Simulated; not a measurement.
# FeCo3: tests of the settings, part 4 of 4

The task, for FeCo3: sweep the mixing preconditioner.

DFT PBEsol, scalar-relativistic, plane waves, PAW.

## (6) Mixing preconditioner set to resta

File input.yaml:

```yaml
crystal:
  lattice:
    - [2.46601, 0.0, 0.0]
    - [0.0, 2.46601, 0.0]
    - [0.0, 0.0, 7.063459]
  atoms:
    - { symbol: Fe, position: [0.0, 0.0, 0.0], spin: 2.67 }
    - { symbol: Co, position: [0.5, 0.5, 0.745404], spin: 1.82 }
    - { symbol: Co, position: [0.0, 0.0, 0.5], spin: 1.9 }
    - { symbol: Co, position: [0.5, 0.5, 0.254596], spin: 1.82 }
basis:
  ecutwfc: 420
kpoints:
  mp_grid: { grid: [16, 16, 6] }
hamiltonian:
  xc: pbesol
scf:
  occupations: { method: gaussian, width: 0.1 }
  mixing: { preconditioner: resta, eps_inf: 10 }
  max_iter: 120
  lower_state_search: "off"
  initial_density: { chi_scale: 0, normalization: atom }
output:
  forces: true
  stress: true
  eigenvalues: true
  populations: true
magnetization:
  spin_polarized: true
```

Started as:

```sh
$ dft run input.yaml --threads 1 --pin off --max-ram 2560MiB --backend cpu --events-out ev --progress --plain --runs-dir out
```

Log:

```text
Warning: RAYON_NUM_THREADS=1 ignored (pool sized by the plan → 1); use --threads N
Engine: dft, x86_64-unknown-linux-gnu
Pseudopotentials: kind: paw
Pseudopotential: Fe, paw, valence charge 16, recommended cutoff 420 eV (normal), Fe.paw
Pseudopotential: Co, paw, valence charge 17, recommended cutoff 420 eV (normal), Co.paw
Functional definition: PBEsol
  exchange = pbesol_x
  correlation = pbesol_c
Crystal: 4 atoms, lattice volume = 42.954 Å³
Basis set: ecut = 420 eV, 807 PW (Γ), exchange–correlation on 36×36×96 points (8 copies of the dense FFT grid, shifted against one another)
Bands: 46, of which v1, the nominal top of the filled ones, is band 34 counted from 1 (33 counted from 0)
Symmetry: 16 space group operations
Space group: P4/mmm (ITA 123), of the structure as read, at distance tolerance 3.5e-5 Å
Magnetic group: BNS 123.339 (UNI 999), of the structure as read, at distance tolerance 3.5e-5 Å
k-points: 180 of 1536
Non-local potential: Fe, projectors of the file, l = 0: 3, l = 1: 2, l = 2: 3, l = 3: 1
Non-local potential: Co, projectors of the file, l = 0: 3, l = 1: 2, l = 2: 3, l = 3: 1
PAW form: soft (Blöchl's): semilocal exchange-correlation on the pseudo side does not see the compensation charge
PAW frozen core: Fe, regenerated for the run's functional, and the local potential with it (the file was generated under x = pbe(κ = 0.804, μ = 0.2195149727645171), c = pbe(β = 0.06672455060314922))
PAW frozen core: Co, regenerated for the run's functional, and the local potential with it (the file was generated under x = pbe(κ = 0.804, μ = 0.2195149727645171), c = pbe(β = 0.06672455060314922))
PAW one-centre angular grid: Fe, 590 points (default); XC on 64 Gauss nodes
PAW one-centre angular grid: Co, 590 points (default); XC on 64 Gauss nodes
Initial density: superposition of atomic densities (neutral atoms: chi_scale 0, normalization atom)
Starting moments: Σ|m| = 8.21 μB on 4 of 4 sites
Initial wavefunctions: pseudopotential atomic-orbital guess
Functional: x = pbesol(κ = 0.804, μ = 0.12345679012345678), c = pbesol(β = 0.046)
spin=Collinear: Resta preconditioning applied to the charge; magnetization (m = ρ↑ − ρ↓) channel mixes plain (no charge-response kernel on spin).
iter 1 solved again at ethr=2.49e-3 eV; its pass at ethr=3.10e-3 eV (dr2=1.67e0 eV) is discarded
SCF iter   1: F=—  HF=-19727.600186 eV  |F-HF|=—  |Δ(HF+E_count)|=         —  Δρ=5.47e-2 (↑3.75e-2 ↓5.47e-2)  dr2=1.67e0  dr2_m=2.36e-1  M=7.189 μB ∫|m|=7.297 μB  β_m=0.30  ethr=2.49e-3  ⟨swp⟩=1.6  Hψ=73373  notcnv=0
SCF iter   2: F=—  HF=-19727.566976 eV  |F-HF|=—  |Δ(HF+E_count)|=   3.32e-2  Δρ=5.26e-2 (↑1.52e-2 ↓5.26e-2)  dr2=1.09e0  dr2_m=2.65e-1  M=7.289 μB ∫|m|=7.463 μB  β_m=0.30  ethr=2.49e-3  ⟨swp⟩=2.1  Hψ=23825  notcnv=0
SCF iter   3: F=—  HF=-19727.697006 eV  |F-HF|=—  |Δ(HF+E_count)|=   1.30e-1  Δρ=6.78e-2 (↑2.39e-2 ↓6.78e-2)  dr2=2.73e0  dr2_m=2.94e-1  M=7.125 μB ∫|m|=7.364 μB  β_m=0.30  ethr=1.63e-3  ⟨swp⟩=2.0  Hψ=22030  notcnv=0  defer=1351
SCF iter   4: F=—  HF=-19727.624597 eV  |F-HF|=—  |Δ(HF+E_count)|=   7.24e-2  Δρ=1.52e-2 (↑1.36e-2 ↓1.52e-2)  dr2=9.54e-2  dr2_m=6.01e-2  M=7.206 μB ∫|m|=7.483 μB  β_m=0.30  ethr=1.63e-3  ⟨swp⟩=2.0  Hψ=18331  notcnv=0  defer=1620
SCF iter   5: F=—  HF=-19727.649571 eV  |F-HF|=—  |Δ(HF+E_count)|=   2.50e-2  Δρ=1.34e-2 (↑1.06e-2 ↓1.34e-2)  dr2=4.22e-2  dr2_m=4.86e-2  M=7.235 μB ∫|m|=7.551 μB  β_m=1.00  ethr=1.42e-4  ⟨swp⟩=1.6  Hψ=18194  notcnv=0  defer=1617
SCF iter   6: F=—  HF=-19727.676074 eV  |F-HF|=—  |Δ(HF+E_count)|=   2.65e-2  Δρ=1.41e-2 (↑6.32e-3 ↓1.41e-2)  dr2=9.75e-2  dr2_m=2.30e-2  M=7.215 μB ∫|m|=7.623 μB  β_m=0.30  ethr=6.31e-5  ⟨swp⟩=2.0  Hψ=27041  notcnv=0  defer=1627
SCF iter   7: F=—  HF=-19727.679738 eV  |F-HF|=—  |Δ(HF+E_count)|=   3.66e-3  Δρ=4.50e-3 (↑4.50e-3 ↓3.70e-3)  dr2=6.44e-3  dr2_m=4.87e-3  M=7.225 μB ∫|m|=7.644 μB  β_m=0.30  ethr=6.31e-5  ⟨swp⟩=1.3  Hψ=15996  notcnv=0  defer=1627
SCF iter   8: F=—  HF=-19727.684192 eV  |F-HF|=—  |Δ(HF+E_count)|=   4.45e-3  Δρ=2.88e-3 (↑2.79e-3 ↓2.88e-3)  dr2=2.45e-3  dr2_m=2.48e-3  M=7.234 μB ∫|m|=7.660 μB  β_m=1.00  ethr=9.62e-6  ⟨swp⟩=1.9  Hψ=16101  notcnv=0  defer=1627
SCF iter   9: F=—  HF=-19727.685568 eV  |F-HF|=—  |Δ(HF+E_count)|=   1.38e-3  Δρ=2.08e-3 (↑9.56e-4 ↓2.08e-3)  dr2=1.49e-3  dr2_m=6.26e-4  M=7.244 μB ∫|m|=7.686 μB  β_m=0.30  ethr=3.66e-6  ⟨swp⟩=2.2  Hψ=20939  notcnv=0  defer=1627
SCF iter  10: F=—  HF=-19727.688689 eV  |F-HF|=—  |Δ(HF+E_count)|=   3.12e-3  Δρ=1.81e-3 (↑8.95e-4 ↓1.81e-3)  dr2=3.50e-4  dr2_m=6.97e-4  M=7.249 μB ∫|m|=7.694 μB  β_m=0.30  ethr=2.22e-6  ⟨swp⟩=1.0  Hψ=15160  notcnv=0  defer=1627
SCF iter  11: F=—  HF=-19727.690192 eV  |F-HF|=—  |Δ(HF+E_count)|=   1.50e-3  Δρ=1.32e-3 (↑1.14e-3 ↓1.32e-3)  dr2=9.62e-5  dr2_m=5.75e-4  M=7.254 μB ∫|m|=7.702 μB  β_m=0.30  ethr=5.22e-7  ⟨swp⟩=1.8  Hψ=17580  notcnv=0  defer=1627
SCF iter  12: F=—  HF=-19727.690946 eV  |F-HF|=—  |Δ(HF+E_count)|=   7.53e-4  Δρ=1.02e-3 (↑9.91e-4 ↓1.02e-3)  dr2=3.08e-6  dr2_m=3.97e-4  M=7.258 μB ∫|m|=7.707 μB  β_m=1.00  ethr=1.44e-7  ⟨swp⟩=2.3  Hψ=24813  notcnv=0  defer=1627
SCF iter  13: F=—  HF=-19727.691110 eV  |F-HF|=—  |Δ(HF+E_count)|=   1.64e-4  Δρ=3.62e-4 (↑2.68e-4 ↓3.62e-4)  dr2=1.18e-5  dr2_m=3.76e-5  M=7.262 μB ∫|m|=7.715 μB  β_m=1.00  ethr=4.60e-9  ⟨swp⟩=2.6  Hψ=28119  notcnv=0  defer=1627
SCF iter  14: F=—  HF=-19727.691395 eV  |F-HF|=—  |Δ(HF+E_count)|=   2.86e-4  Δρ=1.73e-4 (↑1.73e-4 ↓1.57e-4)  dr2=2.54e-6  dr2_m=1.03e-5  M=7.264 μB ∫|m|=7.719 μB  β_m=0.30  ethr=4.60e-9  ⟨swp⟩=2.0  Hψ=27149  notcnv=0  defer=1627
Mixer restart at iter 14: flushing history
spin-set hold released at iteration 14 (site moments contracting): the magnetisation degrees of freedom join the quasi-Newton model from the next iteration; the mixer history was flushed
SCF iter  15: F=—  HF=-19727.691613 eV  |F-HF|=—  |Δ(HF+E_count)|=   2.17e-4  Δρ=2.76e-4 (↑2.32e-4 ↓2.76e-4)  dr2=9.07e-6  dr2_m=2.33e-5  M=7.266 μB ∫|m|=7.722 μB  β_m=0.65  ethr=3.80e-9  ⟨swp⟩=2.0  Hψ=27051  notcnv=0  defer=1627
SCF iter  16: F=—  HF=-19727.692059 eV  |F-HF|=—  |Δ(HF+E_count)|=   4.47e-4  Δρ=2.95e-3 (↑8.13e-4 ↓2.95e-3)  dr2=6.13e-3  dr2_m=4.89e-4  M=7.274 μB ∫|m|=7.733 μB  β_m=0.30  ethr=3.80e-9  ⟨swp⟩=3.0  Hψ=33418  notcnv=0  defer=1627  recentre
SCF iter  17: F=—  HF=-19727.691857 eV  |F-HF|=—  |Δ(HF+E_count)|=   2.02e-4  Δρ=4.07e-4 (↑2.48e-4 ↓4.07e-4)  dr2=3.98e-5  dr2_m=3.57e-5  M=7.272 μB ∫|m|=7.730 μB  β_m=0.55  ethr=3.80e-9  ⟨swp⟩=3.0  Hψ=33364  notcnv=0  defer=1625
SCF iter  18: F=—  HF=-19727.691869 eV  |F-HF|=—  |Δ(HF+E_count)|=   1.13e-5  Δρ=3.50e-4 (↑1.49e-4 ↓3.50e-4)  dr2=1.17e-4  dr2_m=5.00e-6  M=7.274 μB ∫|m|=7.733 μB  β_m=0.55  ethr=3.80e-9  ⟨swp⟩=2.2  Hψ=26879  notcnv=0  defer=1625
SCF iter  19: F=—  HF=-19727.691868 eV  |F-HF|=—  |Δ(HF+E_count)|=   8.78e-7  Δρ=3.53e-4 (↑1.45e-4 ↓3.53e-4)  dr2=9.95e-5  dr2_m=8.89e-6  M=7.275 μB ∫|m|=7.735 μB  β_m=0.38  ethr=3.80e-9  ⟨swp⟩=2.2  Hψ=26972  notcnv=0  defer=1625
SCF iter  20: F=—  HF=-19727.691865 eV  |F-HF|=—  |Δ(HF+E_count)|=   3.24e-6  Δρ=1.32e-4 (↑5.63e-5 ↓1.32e-4)  dr2=1.47e-5  dr2_m=1.26e-6  M=7.275 μB ∫|m|=7.734 μB  β_m=0.41  ethr=3.80e-9  ⟨swp⟩=2.0  Hψ=19864  notcnv=0  defer=1625
SCF iter  21: F=—  HF=-19727.691864 eV  |F-HF|=—  |Δ(HF+E_count)|=   5.16e-7  Δρ=2.19e-5 (↑1.52e-5 ↓2.19e-5)  dr2=5.58e-7  dr2_m=5.00e-8  M=7.275 μB ∫|m|=7.734 μB  β_m=0.53  ethr=3.80e-9  ⟨swp⟩=1.3  Hψ=15269  notcnv=0  defer=1625
iter 22 met the thresholds in force, and the SCF goes on: an eigenvalue changes by 0.66 meV, over its tolerance of 0.50 meV (output.eigenvalues, Limitations)
SCF iter  22: F=-19727.691864 eV  HF=-19727.691864 eV  |F-HF|=9.82e-9  |Δ(HF+E_count)|=   1.08e-8  Δρ=3.44e-6 (↑3.44e-6 ↓2.94e-6)  dr2=1.08e-8  dr2_m=1.87e-9  M=7.275 μB ∫|m|=7.734 μB  β_m=0.77  ethr=1.49e-10  ⟨swp⟩=7.0  Hψ=63075  notcnv=0
iter 23 met the thresholds in force, and the SCF goes on: an eigenvalue changes by 0.72 meV, over its tolerance of 0.50 meV (output.eigenvalues, Limitations)
SCF iter  23: F=-19727.691864 eV  HF=-19727.691864 eV  |F-HF|=1.74e-8  |Δ(HF+E_count)|=  8.29e-10  Δρ=5.78e-6 (↑1.85e-6 ↓5.78e-6)  dr2=1.97e-8  dr2_m=2.11e-9  M=7.275 μB ∫|m|=7.734 μB  β_m=1.00  ethr=1.62e-11  ⟨swp⟩=1.5  Hψ=33807  notcnv=0
Mixer restart at iter 23: flushing history
SCF iter  24: F=-19727.691854 eV  HF=-19727.691864 eV  |F-HF|=1.07e-5  |Δ(HF+E_count)|=   4.06e-7  Δρ=1.37e-4 (↑2.89e-5 ↓1.37e-4)  dr2=1.17e-5  dr2_m=1.17e-6  M=7.274 μB ∫|m|=7.734 μB  β_m=1.00  ethr=1.62e-11  ⟨swp⟩=2.9  Hψ=31104  notcnv=0  κ⁻¹=1.0e0(r=1)
SCF iter  25: F=-19727.691863 eV  HF=-19727.691864 eV  |F-HF|=5.94e-7  |Δ(HF+E_count)|=   3.86e-7  Δρ=1.97e-5 (↑8.92e-6 ↓1.97e-5)  dr2=6.12e-7  dr2_m=1.54e-8  M=7.274 μB ∫|m|=7.734 μB  β_m=1.00  ethr=1.62e-11  ⟨swp⟩=2.8  Hψ=30838  notcnv=0  κ⁻¹=1.1e-2(r=2)
SCF iter  26: F=-19727.691864 eV  HF=-19727.691864 eV  |F-HF|=6.44e-10  |Δ(HF+E_count)|=   2.03e-8  Δρ=7.15e-7 (↑5.09e-7 ↓7.15e-7)  dr2=7.47e-10  dr2_m=2.60e-11  M=7.275 μB ∫|m|=7.734 μB  ethr=1.62e-11  ⟨swp⟩=2.0  Hψ=43444  notcnv=0
SCF 1 converged in 26 iterations: F = -19727.691864 eV  dr2 = 7.47e-10
SCF converged after 26 iterations
an eigenvalue changed by more than its tolerance at an iteration that met the thresholds in force, so the SCF went on 2 times, its first undamped step at iteration 23: the last check found none over its tolerance
Magnetization: 7.2745 μB (37.1373 up, 29.8627 down)
Absolute magnetization: 7.7358 μB (∫|ρ↑−ρ↓|, with the PAW one-centre terms)
Spin contamination: 0.1023 ħ² per cell (⟨S²⟩ above its minimum at these occupations)
Per-site moments (μB) at R_I (Å): [(2.426123467136769, 1.0172291249999998), (1.6584821259755513, 1.014220151917746), (1.7252295979366066, 1.014220151917746), (1.6584821259755511, 1.014220151917746)]
Free energy (F): -19727.691864 eV
Harris-Foulkes:  -19727.691864 eV  (|F-HF|=6.44e-10)
Internal energy: -19727.670523 eV  (E = F + TS)
E sigma→0 (E₀):  -19727.681194 eV
Entropy (-TS):   -0.021341 eV (-5.335 meV/atom)
Fermi energy:    19.044707 eV
--- Per-component energies (eV) ---
  E_band       = -916.692829
  E_kinetic    = 1714.234227
  E_local      = -10485.359956  (includes V_loc(G=0)·N_el)
  E_nonlocal   = 1587.078735
  E_hartree    = 4395.957269
  E_xc         = -591.214819
  E_vxc        = -766.092532  (∫ρ·V_xc dr)
  E_paw        = -5782.807953  (= ΣΔE_a)
  E_vpaw       = -1758.470566  (= ΣTr[D̂ρ^β])
  E_aug_tail   = 0.001071  (compensation charges beyond the density's cutoff)
  E_ewald      = -10566.303556
  E_core_change = 0.744459  (= ΣΔE_core)
  E_smearing   = -0.021341  (= −TS)
  E_closure    = 0.000000  (closes the sum)
  Σ components = -19727.691864   (vs F -19727.691864, Δ=0.00e0)
--- Forces (eV/Å), atoms counted from 1 ---
  atom   1  Fe    -0.00000000    -0.00000000     0.00000000
  atom   2  Co     0.00000000     0.00000000    -0.16218081
  atom   3  Co    -0.00000000     0.00000000     0.00000000
  atom   4  Co     0.00000000     0.00000000     0.16218081
  max |Σ_I F_I| component: 6.11e-30 eV/Å
--- Stress (GPa, compression-positive) ---
       -2.505756       0.000000       0.000000
        0.000000      -2.505756       0.000000
        0.000000       0.000000      -2.882352
  P = ⅓ Tr σ = -2.6313 GPa (-26.313 kbar)
--- Band table (eV; the first three rows and the last of 360) ---
  k-point 0 ↑: bands = ["-76.8311", "-76.6777", "-76.6720", "-68.8756", "-40.3003", "-40.1222", "-40.1222", "-40.0524", "-39.9932", "-39.9828", "-39.9828", "-39.9666", "-39.9666", "-35.0830", "-34.8827", "-34.8827", "9.8598", "12.6735", "12.6957", "13.6386", "14.3317", "15.2973", "15.3067", "16.3601", "16.4134", "16.4134", "16.8043", "16.8220", "17.4023", "17.4023", "17.4759", "17.4759", "17.4837", "17.5112", "17.9107", "18.0219", "18.4378", "18.7888", "18.7888", "21.3162", "28.6540", "34.0931", "34.0931", "38.5085", "38.5346", "38.5346"]
  k-point 1 ↑: bands = ["-76.8311", "-76.6777", "-76.6720", "-68.8756", "-40.3002", "-40.1222", "-40.1222", "-40.0528", "-39.9928", "-39.9829", "-39.9829", "-39.9666", "-39.9666", "-35.0830", "-34.8827", "-34.8827", "9.9512", "11.9688", "13.2782", "13.6577", "14.3610", "15.0492", "15.5633", "16.3221", "16.4406", "16.4406", "16.8458", "17.0489", "17.1604", "17.1604", "17.4478", "17.5195", "17.7410", "17.7410", "17.8618", "18.0717", "18.4288", "18.7359", "18.7359", "20.8715", "29.2325", "34.2380", "34.2380", "36.6273", "37.3627", "37.3627"]
  k-point 2 ↑: bands = ["-76.8311", "-76.6778", "-76.6719", "-68.8756", "-40.3001", "-40.1222", "-40.1222", "-40.0537", "-39.9921", "-39.9831", "-39.9831", "-39.9664", "-39.9664", "-35.0830", "-34.8827", "-34.8827", "10.2197", "11.2779", "13.6057", "13.7079", "14.4440", "14.8259", "15.8136", "16.2118", "16.5166", "16.5166", "16.9303", "16.9303", "16.9984", "17.3428", "17.5390", "17.6855", "17.7968", "18.0378", "18.0378", "18.1387", "18.4072", "18.5886", "18.5886", "19.8500", "30.6620", "34.5599", "34.6602", "34.6602", "36.2768", "36.2768"]
  k-point 179 ↓: bands = ["-74.6946", "-74.6236", "-74.6236", "-65.9859", "-38.3053", "-38.3053", "-38.1884", "-38.1884", "-38.1545", "-38.1317", "-38.1317", "-38.0674", "-38.0667", "-32.4140", "-32.4140", "-32.2173", "15.2033", "15.2788", "15.4297", "15.6642", "15.8633", "15.8633", "16.1759", "16.1759", "18.6769", "18.6769", "18.8996", "18.8996", "19.8571", "19.8663", "20.0411", "20.4696", "20.5211", "20.5215", "20.7803", "21.6748", "24.2931", "24.2931", "24.4033", "24.4033", "29.8670", "29.9142", "30.2807", "30.4392", "31.5236", "31.5236"]
--- Löwdin populations: 4 sites ---
  site symbol       q [e]    m [muB]
     0     Fe     15.7937     2.4864
     1     Co     16.7671     1.6534
     2     Co     16.7715     1.7137
     3     Co     16.7671     1.6534
  spilling = 0.013440 (of n_electrons = 67.000000)
```

Run time: 46 s. Hardware: 1 thread of Intel Xeon 6975P-C (Granite Rapids), shared host; peak memory 0.76 GiB.

Result: -4931.9203 eV/atom at zero smearing, pressure -2.63 GPa, largest force 0.162 eV/Å and no gap on the mesh. Site moments in spheres: Fe +2.43, Co +1.66 (×2), Co +1.73 μB; cell moment 7.27 μB.

## (7) The sweep of the mixing preconditioner side by side

All start from plain superposed atomic densities.

```csv
mixing preconditioner,converged,SCF cycles,energy above the lowest (meV/atom),CPU time
none,yes,23,0.00,36 s
ldos,yes,24,0.00,42 s
local-kerker,yes,27,0.00,48 s
resta,yes,26,0.00,46 s
```

Times: CPU seconds on a shared machine, a rough guide.

Residual dr2 (eV) at cycles 1, 3, 5 and 9:

```csv
mixing preconditioner,1,3,5,9
none,1.7e+00,2.0e+01,7.9e-02,4.2e-04
ldos,1.7e+00,1.4e-01,1.6e-02,8.7e-03
local-kerker,1.7e+00,2.3e+00,2.2e-02,6.1e-04
resta,1.7e+00,2.7e+00,4.2e-02,1.5e-03
```

## (8) What came out

This closing draws on all 4 parts.

| quantity | value |
| --- | --- |
| fewest cycles, mixing preconditioner | 23 with none |

**Reading.** Cycles by mixing preconditioner: 23 for none, up to 27 for local-kerker. The converged energies agree, as they must where the state is the same.
